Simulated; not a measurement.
**CH6AlInOS: a spread of methods and bases**

How do the results and run time of CH6AlInOS respond when the settings are drawn wide?

The runs use an electronic-structure code, Gaussian basis; the settings change from run to run.

## (1) The geometry

The geometry comes from an earlier relaxation with PBE0-D4 in a triple-zeta def2 set; it is a stationary point, not always the lowest conformer. In takes a core potential in def2 sets; no spin-orbit term is included.

11 atoms, charge 0, spin multiplicity 1.

Atoms are counted from 1 here; the program's logs count them from 0.

Bond lengths: C1–S2 1.822 Å, C1–H6 1.089 Å, C1–H7 1.089 Å, C1–H8 1.089 Å, S2–Al3 2.177 Å, Al3–O4 1.672 Å, Al3–H9 1.580 Å, O4–In5 1.976 Å, In5–H10 1.708 Å, In5–H11 1.708 Å. Angles: S2–C1–H6 111.1°, S2–C1–H7 108.8°, S2–C1–H8 109.0°, H6–C1–H7 109.3°, H6–C1–H8 109.4°, H7–C1–H8 109.2°, C1–S2–Al3 102.0°, S2–Al3–O4 120.0°, S2–Al3–H9 117.6°, O4–Al3–H9 122.5°, Al3–O4–In5 164.6°, O4–In5–H10 112.5°, O4–In5–H11 112.3°, H10–In5–H11 135.2°.

## (2) wB97X/x2c-TZVPPall

Options: charge +1, multiplicity 2.

in.yaml reads:

```yaml
crystal:
  periodic: [false, false, false]
  atoms:
    - {symbol: C, position_ang: [-0.179797, 0.719195, 2.121524]}
    - {symbol: S, position_ang: [-0.408878, -1.088078, 2.167829]}
    - {symbol: Al, position_ang: [-0.194134, -1.626664, 0.069471]}
    - {symbol: O, position_ang: [0.101377, -0.440180, -1.070873]}
    - {symbol: In, position_ang: [0.403168, 0.554375, -2.751391]}
    - {symbol: H, position_ang: [0.028268, 1.062552, 1.109427]}
    - {symbol: H, position_ang: [0.653693, 0.984221, 2.771003]}
    - {symbol: H, position_ang: [-1.086096, 1.200386, 2.487498]}
    - {symbol: H, position_ang: [-0.323293, -3.154567, -0.310272]}
    - {symbol: H, position_ang: [-1.053717, 0.927519, -3.560988]}
    - {symbol: H, position_ang: [2.059398, 0.861252, -3.033238]}
basis:
  gaussian: {orbitals: x2c-TZVPPall}
total_charge: 1
magnetization: {spin_polarized: true, initial_magnetization: 1}
hamiltonian: {xc: {name: wB97X}}
```

Launch:

```sh
$ dft run in.yaml --threads 4 --pin off --events-out ev --progress --plain --max-ram 10444MiB
```

The program printed:

```text
Functional definition: wB97X
  name "wB97X"
  cite "Chai & Head-Gordon, J. Chem. Phys. 128, 084106 (2008) doi:10.1063/1.2834918"
  cite "Becke, J. Chem. Phys. 107, 8554 (1997) doi:10.1063/1.475007"
  parameter omega = 0.3/bohr
  parameter cx = 0.157706
  parameter cx1 = 0.726479
  parameter cx2 = 1.04760
  parameter cx3 = -5.70635
  parameter cx4 = 13.2794
  parameter css1 = -4.33879
  parameter css2 = 18.2308
  parameter css3 = -31.7430
  parameter css4 = 17.2901
  parameter cos1 = 2.37031
  parameter cos2 = -11.3995
  parameter cos3 = 6.58405
  parameter cos4 = -3.78132
  # The coefficients of nought are those of the uniform gas.
  exchange = spin_sum(e_x_unif_sr(omega)*poly(b97_u_x, 1 - cx, cx1, cx2, cx3, cx4)) + cx*exact_x_sr(omega)
      + exact_x_lr(omega)
  correlation = spin_sum(e_c_pw_same_spin*poly(b97_u_same, 1, css1, css2, css3, css4))
      + integral(e_c_pw_opposite_spin*poly(b97_u_opposite, 1, cos1, cos2, cos3, cos4))
1911 factors; their error is unknown
380 factors; integrals over basis functions are off by at most 1.1e-5 eV
mean field evaluation 1: about -180669.7666 eV, gradient 6.7e1 eV
mean field evaluation 2: about -180546.9377 eV, gradient 1.5e2 eV
mean field evaluation 4: about -180687.1987 eV, gradient 9.5e0 eV
mean field evaluation 8: about -180688.7836 eV, gradient 3.2e0 eV
mean field evaluation 16: about -180689.5458 eV, gradient 3.6e-2 eV
mean field evaluation 32: about -180689.5458 eV, gradient 5.1e-5 eV
mean field -180689.54581167 eV, -6640.2183328058 hartree, gradient 5.1e-5 eV, S^2 0.755213; 2 other end points of the search recorded, 0 dependent functions left out
reference -180689.54576369 eV, -6640.2183310427 hartree; 49, 48 occupied and 241, 242 virtual orbitals, 1911 factors
Total energy: -180689.54576369 eV, -6640.2183310427 hartree
Relativity: scalar
```

Wall time 49 s (4 threads of Intel Xeon at 2.60GHz, shared host); peak memory 2.8 GiB.

⟨S²⟩ 0.755.

## (3) rPW86-PBE/def2-TZVPP

Options: multiplicity 3, a grid of angular degree 23, D3(BJ) dispersion.

in.yaml: that of step 2 with these lines changed.

```diff
@@ -15,5 +15,4 @@
 basis:
-  gaussian: {orbitals: x2c-TZVPPall}
-total_charge: 1
-magnetization: {spin_polarized: true, initial_magnetization: 1}
-hamiltonian: {xc: {name: wB97X}}
+  gaussian: {orbitals: def2-TZVPP, final_grid: {core_spheres: 8, valence_spheres: 7, degree: 23}}
+magnetization: {spin_polarized: true, initial_magnetization: 2}
+hamiltonian: {xc: {name: rPW86-PBE}, dispersion: d3bj}
```

Launched as before.

The program printed:

```text
Functional definition: rPW86-PBE
  name "rPW86-PBE"
  cite "Murray, Lee & Langreth, J. Chem. Theory Comput. 5, 2754 (2009) doi:10.1021/ct900365q"
  cite "Perdew, Burke & Ernzerhof, Phys. Rev. Lett. 77, 3865 (1996) doi:10.1103/PhysRevLett.77.3865"
  parent pbe
  exchange = rpw86_x
  correlation = pbe_c
1626 factors; their error is unknown
mean field evaluation 1: about -25795.2603 eV, gradient 7.4e1 eV
mean field evaluation 2: about -25609.6675 eV, gradient 1.6e2 eV
mean field evaluation 4: about -25810.9530 eV, gradient 2.6e1 eV
mean field evaluation 8: about -25817.2590 eV, gradient 5.5e0 eV
mean field evaluation 16: about -25817.4054 eV, gradient 6.2e-2 eV
mean field evaluation 32: about -25817.3854 eV, gradient 1.5e-4 eV
mean field evaluation 64: about -25817.3508 eV, gradient 1.7e0 eV
mean field evaluation 96: about -25815.2696 eV, gradient 2.4e0 eV
mean field -25817.38535538 eV, -948.7714121578 hartree, gradient 2.6e-6 eV, S^2 2.003980; 10 other end points of the search recorded, 0 dependent functions left out
reference -25817.38552425 eV, -948.7714183636 hartree; 36, 34 occupied and 244, 246 virtual orbitals, 1626 factors
Total energy: -25817.63276991 eV, -948.7805044743 hartree
```

It took 21 s on 4 threads of Intel Xeon at 2.60GHz, shared host; peak memory 0.7 GiB.

⟨S²⟩ 2.004.

## (4) r2SCAN/STO-3G

Options: charge +1, multiplicity 2, atoms shaken by 0.15 Å, a point charge of 0.50 e beside it, rVV10 dispersion.

in.yaml reads:

```yaml
crystal:
  periodic: [false, false, false]
  atoms:
    - {symbol: C, position_ang: [-0.177955, 0.749449, 2.153937]}
    - {symbol: S, position_ang: [-0.456341, -1.195280, 2.350938]}
    - {symbol: Al, position_ang: [-0.181295, -1.706472, 0.191707]}
    - {symbol: O, position_ang: [0.319397, -0.294212, -0.775493]}
    - {symbol: In, position_ang: [0.767282, 0.492597, -2.762247]}
    - {symbol: H, position_ang: [0.140625, 0.816887, 0.951597]}
    - {symbol: H, position_ang: [0.941588, 0.965038, 2.700878]}
    - {symbol: H, position_ang: [-1.161681, 1.170530, 2.306113]}
    - {symbol: H, position_ang: [-0.325959, -3.061124, -0.313068]}
    - {symbol: H, position_ang: [-0.803437, 0.842400, -3.595096]}
    - {symbol: H, position_ang: [2.192298, 0.841479, -3.041347]}
basis:
  gaussian: {orbitals: STO-3G, point_charges: [{charge: 0.50, position_ang: [4.793, 0.629, 0.355]}]}
total_charge: 1
magnetization: {spin_polarized: true, initial_magnetization: 1}
hamiltonian: {xc: {name: r2SCAN}, dispersion: rvv10}
```

Same command.

The program printed:

```text
Functional definition: r2SCAN+rVV10
  name "r2SCAN+rVV10"
  cite "Furness, Kaplan, Ning, Perdew & Sun, J. Phys. Chem. Lett. 11, 8208 (2020) doi:10.1021/acs.jpclett.0c02405"
  cite "Furness, Kaplan, Ning, Perdew & Sun, J. Phys. Chem. Lett. 11, 9248 (2020) doi:10.1021/acs.jpclett.0c03077"
  cite "Vydrov & Van Voorhis, J. Chem. Phys. 133, 244103 (2010) doi:10.1063/1.3521275"
  cite "Sabatini, Gorni & de Gironcoli, Phys. Rev. B 87, 041108(R) (2013) doi:10.1103/PhysRevB.87.041108"
  cite "Ning et al., Phys. Rev. B 106, 075422 (2022) doi:10.1103/PhysRevB.106.075422"
  parent "r2scan"
  parameter k0 = 0.174
  parameter k1 = 0.065
  parameter a1 = 4.9479
  exchange = r2scan_x(k0 = k0, k1 = k1, a1 = a1)
  correlation = r2scan_c + rvv10(11.95, 0.0093)
783 factors; integrals over basis functions are off by at most 4.9e-5 eV
mean field evaluation 1: about -175033.4918 eV, gradient 4.7e1 eV
mean field evaluation 2: about -174833.1262 eV, gradient 1.1e2 eV
mean field evaluation 4: about -175053.4496 eV, gradient 1.9e1 eV
mean field evaluation 8: about -175058.4317 eV, gradient 1.1e1 eV
mean field evaluation 16: about -175059.1808 eV, gradient 7.6e-3 eV
mean field evaluation 32: about -175058.8754 eV, gradient 3.4e0 eV
mean field -175059.18078387 eV, -6433.3062344327 hartree, gradient 2.8e-5 eV, S^2 0.764941; 5 other end points of the search recorded, 0 dependent functions left out
reference -175059.18079293 eV, -6433.3062347656 hartree; 49, 48 occupied and 12, 13 virtual orbitals, 783 factors
Total energy: -175059.18079293 eV, -6433.3062347656 hartree
```

Run time: 7.5 s. Hardware: 4 threads of Intel Xeon at 2.60GHz, shared host; peak memory 0.25 GiB.

⟨S²⟩ 0.765.

## (5) BHLYP/def2-TZVPP

This run has the search for lower states set to off.

in.yaml reads:

```yaml
crystal:
  periodic: [false, false, false]
  atoms:
    - {symbol: C, position_ang: [-0.179797, 0.719195, 2.121524]}
    - {symbol: S, position_ang: [-0.408878, -1.088078, 2.167829]}
    - {symbol: Al, position_ang: [-0.194134, -1.626664, 0.069471]}
    - {symbol: O, position_ang: [0.101377, -0.440180, -1.070873]}
    - {symbol: In, position_ang: [0.403168, 0.554375, -2.751391]}
    - {symbol: H, position_ang: [0.028268, 1.062552, 1.109427]}
    - {symbol: H, position_ang: [0.653693, 0.984221, 2.771003]}
    - {symbol: H, position_ang: [-1.086096, 1.200386, 2.487498]}
    - {symbol: H, position_ang: [-0.323293, -3.154567, -0.310272]}
    - {symbol: H, position_ang: [-1.053717, 0.927519, -3.560988]}
    - {symbol: H, position_ang: [2.059398, 0.861252, -3.033238]}
basis:
  gaussian: {orbitals: def2-TZVPP}
hamiltonian: {xc: {name: BHLYP}}
scf: {lower_state_search: off}
output: {forces: true}
```

Same command.

The program printed:

```text
Functional definition: BHLYP
  name "BHLYP"
  cite "Becke, J. Chem. Phys. 98, 1372 (1993) doi:10.1063/1.464304"
  cite "Becke, Phys. Rev. A 38, 3098 (1988) doi:10.1103/PhysRevA.38.3098"
  cite "Lee, Yang & Parr, Phys. Rev. B 37, 785 (1988) doi:10.1103/PhysRevB.37.785"
  parameter a = 0.5
  exchange = (1 - a)*b88_x + a*exact_x
  correlation = lyp_c
these checks for a lower state are left out or cut short: stability, starts, cluster_reference, orbital_swaps, neighbouring_geometries, increment
1917 factors; their error is unknown
mean field evaluation 1: about -25779.7384 eV, gradient 6.9e1 eV
mean field evaluation 2: about -25757.9690 eV, gradient 1.2e2 eV
mean field evaluation 4: about -25788.2807 eV, gradient 6.4e0 eV
mean field evaluation 8: about -25788.3746 eV, gradient 7.9e-2 eV
mean field evaluation 16: about -25788.5176 eV, gradient 9.7e-5 eV
mean field -25788.51764706 eV, -947.7105434442 hartree, gradient 4.0e-6 eV, S^2 0.000000; 0 other end points of the search recorded, 0 dependent functions left out
the calculation of the forces begins
reference -25788.51788427 eV, -947.7105521619 hartree; 35, 35 occupied and 245, 245 virtual orbitals, 1917 factors
Total energy: -25788.51788427 eV, -947.7105521619 hartree
Atom 0 at    -0.179797     0.719195     2.121524 Å, force     0.036202     0.321123     0.028945 eV/Å
Atom 1 at    -0.408878    -1.088078     2.167829 Å, force     0.009815    -0.013614    -0.090203 eV/Å
Atom 2 at    -0.194134    -1.626664     0.069471 Å, force     0.044458     0.056907    -0.251952 eV/Å
Atom 3 at     0.101377    -0.440180    -1.070873 Å, force    -0.058600    -0.257832     0.169417 eV/Å
Atom 4 at     0.403168     0.554375    -2.751391 Å, force    -0.009709    -0.037248     0.068086 eV/Å
Atom 5 at     0.028268     1.062552     1.109427 Å, force    -0.066881    -0.096063     0.338221 eV/Å
Atom 6 at     0.653693     0.984221     2.771003 Å, force    -0.257758    -0.061863    -0.196515 eV/Å
Atom 7 at    -1.086096     1.200386     2.487498 Å, force     0.284209    -0.129667    -0.108808 eV/Å
Atom 8 at    -0.323293    -3.154567    -0.310272 Å, force     0.017559     0.215325     0.051468 eV/Å
Atom 9 at    -1.053717     0.927519    -3.560988 Å, force     0.055944     0.000305     0.005773 eV/Å
Atom 10 at     2.059398     0.861252    -3.033238 Å, force    -0.055239     0.002627    -0.014432 eV/Å
Dipole moment:     0.123817     0.485762    -0.564785 e Å
Checks for a lower state left out: stability, starts, cluster_reference, orbital_swaps, neighbouring_geometries, increment
```

Run time: 4.5 s. Hardware: 4 threads of Intel Xeon at 2.60GHz, shared host; peak memory 0.99 GiB.

Largest force 0.358 eV/Å, dipole 3.63 D.

## (6) PBE-QIDH/ANO-RCC-VTZP

Options: coordinates scaled by 0.96.

in.yaml reads:

```yaml
crystal:
  periodic: [false, false, false]
  atoms:
    - {symbol: C, position_ang: [-0.172605, 0.690427, 2.036663]}
    - {symbol: S, position_ang: [-0.392523, -1.044555, 2.081115]}
    - {symbol: Al, position_ang: [-0.186368, -1.561597, 0.066692]}
    - {symbol: O, position_ang: [0.097322, -0.422573, -1.028038]}
    - {symbol: In, position_ang: [0.387041, 0.532200, -2.641336]}
    - {symbol: H, position_ang: [0.027138, 1.020050, 1.065050]}
    - {symbol: H, position_ang: [0.627546, 0.944852, 2.660163]}
    - {symbol: H, position_ang: [-1.042652, 1.152370, 2.387998]}
    - {symbol: H, position_ang: [-0.310361, -3.028384, -0.297861]}
    - {symbol: H, position_ang: [-1.011569, 0.890418, -3.418548]}
    - {symbol: H, position_ang: [1.977022, 0.826802, -2.911908]}
basis:
  gaussian: {orbitals: ANO-RCC-VTZP}
hamiltonian: {xc: {name: PBE-QIDH}}
output: {forces: true}
```

Launched as before.

The program printed:

```text
Functional definition: PBE-QIDH
  name "PBE-QIDH"
  cite "Brémond, Sancho-García, Pérez-Jiménez & Adamo, J. Chem. Phys. 141, 031101 (2014) doi:10.1063/1.4890314"
  cite "Perdew, Burke & Ernzerhof, Phys. Rev. Lett. 77, 3865 (1996) doi:10.1103/PhysRevLett.77.3865"
  parameter a = 3^(-1/3)
  parameter c = 1/3
  exchange = (1 - a)*pbe_x + a*exact_x
  correlation = (1 - c)*pbe_c + c*(mp2_os + mp2_ss)
1844 factors; integrals over basis functions are off by at most 1.0e-3 eV
mean field evaluation 1: about -180631.1276 eV, gradient 6.0e1 eV
mean field evaluation 2: about -180631.3416 eV, gradient 6.0e1 eV
mean field evaluation 4: about -180637.8120 eV, gradient 8.0e0 eV
mean field evaluation 8: about -180637.9607 eV, gradient 5.4e-1 eV
mean field evaluation 16: about -180637.9615 eV, gradient 2.3e-4 eV
mean field -180637.96150929 eV, -6638.3226446584 hartree, gradient 5.8e-6 eV, S^2 0.000000; 0 other end points of the search recorded, 0 dependent functions left out
30 core orbitals not correlated: weight in the atoms' cores, before any rotation towards them, 1.000 or more for the frozen orbitals, at most 0.000 for the correlated occupied ones
reference -180637.96153764 eV, -6638.3226457004 hartree; 19, 19 occupied and 231, 231 virtual orbitals, 1844 factors
second order -35.45534843 eV of doubles, -0.00000000 eV of singles
the calculation of the forces begins
Total energy: -180649.77998712 eV, -6638.7569657078 hartree
Relativity: scalar
Atom 0 at    -0.172605     0.690427     2.036663 Å, force    -0.010343    -0.014379     0.043236 eV/Å
Atom 1 at    -0.392523    -1.044555     2.081115 Å, force    -0.351963    -1.318585     1.401289 eV/Å
Atom 2 at    -0.186368    -1.561597     0.066692 Å, force    -0.253439    -1.416355     0.632363 eV/Å
Atom 3 at     0.097322    -0.422573    -1.028038 Å, force     0.189178     0.937858    -0.331439 eV/Å
Atom 4 at     0.387041     0.532200    -2.641336 Å, force     0.170421     0.558051    -0.933227 eV/Å
Atom 5 at     0.027138     1.020050     1.065050 Å, force     0.294942     0.567297    -1.368920 eV/Å
Atom 6 at     0.627546     0.944852     2.660163 Å, force     1.138461     0.458178     0.883340 eV/Å
Atom 7 at    -1.042652     1.152370     2.387998 Å, force    -1.213208     0.748842     0.500341 eV/Å
Atom 8 at    -0.310361    -3.028384    -0.297861 Å, force    -0.074698    -0.888001    -0.226646 eV/Å
Atom 9 at    -1.011569     0.890418    -3.418548 Å, force    -0.724285     0.199980    -0.430725 eV/Å
Atom 10 at     1.977022     0.826802    -2.911908 Å, force     0.834933     0.167114    -0.169612 eV/Å
Dipole moment:     0.116650     0.493709    -0.494971 e Å
```

It took 44 s on 4 threads of Intel Xeon at 2.60GHz, shared host; peak memory 1.6 GiB.

Largest force 1.956 eV/Å, dipole 3.40 D.

## (7) wB97X-V/def2-mTZVP

Options: coordinates scaled by 1.12, density fitting with def2-universal-jkfit, high accuracy.

in.yaml reads:

```yaml
crystal:
  periodic: [false, false, false]
  atoms:
    - {symbol: C, position_ang: [-0.201372, 0.805498, 2.376107]}
    - {symbol: S, position_ang: [-0.457943, -1.218648, 2.427968]}
    - {symbol: Al, position_ang: [-0.217430, -1.821864, 0.077808]}
    - {symbol: O, position_ang: [0.113542, -0.493002, -1.199378]}
    - {symbol: In, position_ang: [0.451548, 0.620900, -3.081558]}
    - {symbol: H, position_ang: [0.031660, 1.190058, 1.242559]}
    - {symbol: H, position_ang: [0.732137, 1.102327, 3.103524]}
    - {symbol: H, position_ang: [-1.216427, 1.344432, 2.785997]}
    - {symbol: H, position_ang: [-0.362088, -3.533115, -0.347505]}
    - {symbol: H, position_ang: [-1.180163, 1.038821, -3.988306]}
    - {symbol: H, position_ang: [2.306526, 0.964602, -3.397226]}
basis:
  gaussian: {orbitals: def2-mTZVP, fitting: {mean_field: def2-universal-jkfit}}
hamiltonian: {xc: {name: wB97X-V}}
accuracy: high
output: {forces: true}
```

Launched as before.

The program printed:

```text
Functional definition: wB97X-V
  name "wB97X-V"
  cite "Mardirossian & Head-Gordon, Phys. Chem. Chem. Phys. 16, 9904 (2014) doi:10.1039/C3CP54374A"
  cite "Becke, J. Chem. Phys. 107, 8554 (1997) doi:10.1063/1.475007"
  cite "Vydrov & Van Voorhis, J. Chem. Phys. 133, 244103 (2010) doi:10.1063/1.3521275"
  parameter omega = 0.3/bohr
  parameter cx = 0.167
  parameter cx1 = 0.603
  parameter cx2 = 1.194
  parameter css0 = 0.556
  parameter css1 = -0.257
  parameter cos0 = 1.219
  parameter cos1 = -1.850
  parameter b = 6.0
  parameter c = 0.01
  exchange = spin_sum(e_x_unif_sr(omega)*poly(b97_u_x, 1 - cx, cx1, cx2)) + cx*exact_x_sr(omega) + exact_x_lr(omega)
  correlation = spin_sum(e_c_pw_same_spin*poly(b97_u_same, css0, css1))
      + integral(e_c_pw_opposite_spin*poly(b97_u_opposite, cos0, cos1)) + vv10(b, c)
734 factors; integrals over basis functions are off by at most 8.8e-1 eV
734 factors; integrals over basis functions are off by at most 7.9e-6 eV
mean field evaluation 1: about -25775.6906 eV, gradient 6.6e1 eV
mean field evaluation 2: about -25747.4187 eV, gradient 1.3e2 eV
mean field evaluation 4: about -25784.3191 eV, gradient 4.9e0 eV
mean field evaluation 8: about -25784.3868 eV, gradient 9.8e-2 eV
mean field evaluation 16: about -25784.3869 eV, gradient 3.4e-5 eV
mean field -25784.38687463 eV, -947.5587403576 hartree, gradient 5.2e-8 eV, S^2 0.000000; 0 other end points of the search recorded, 0 dependent functions left out
the calculation of the forces begins
reference -25784.38687433 eV, -947.5587403464 hartree; 35, 35 occupied and 106, 106 virtual orbitals, 734 factors
Total energy: -25784.38687433 eV, -947.5587403464 hartree
Atom 0 at    -0.201372     0.805498     2.376107 Å, force     0.110033     0.807642    -0.043625 eV/Å
Atom 1 at    -0.457943    -1.218648     2.427968 Å, force     0.561451     2.144624    -2.211664 eV/Å
Atom 2 at    -0.217430    -1.821864     0.077808 Å, force     0.329802     1.537708    -1.096580 eV/Å
Atom 3 at     0.113542    -0.493002    -1.199378 Å, force    -0.261996    -1.259323     0.494716 eV/Å
Atom 4 at     0.451548     0.620900    -3.081558 Å, force    -0.223078    -0.761766     1.167954 eV/Å
Atom 5 at     0.031660     1.190058     1.242559 Å, force    -0.625499    -1.145573     2.947114 eV/Å
Atom 6 at     0.732137     1.102327     3.103524 Å, force    -2.461233    -0.932379    -1.909407 eV/Å
Atom 7 at    -1.216427     1.344432     2.785997 Å, force     2.637833    -1.564600    -1.079823 eV/Å
Atom 8 at    -0.362088    -3.533115    -0.347505 Å, force     0.156647     1.911994     0.514967 eV/Å
Atom 9 at    -1.180163     1.038821    -3.988306 Å, force     1.648302    -0.405258     0.904633 eV/Å
Atom 10 at     2.306526     0.964602    -3.397226 Å, force    -1.872264    -0.333070     0.311715 eV/Å
Dipole moment:     0.162814     0.520132    -0.845676 e Å
```

Run time: 21 s. Hardware: 4 threads of Intel Xeon at 2.60GHz, shared host; peak memory 0.73 GiB.

Largest force 3.252 eV/Å, dipole 4.83 D.

(Part 1 of 2 ends here.)
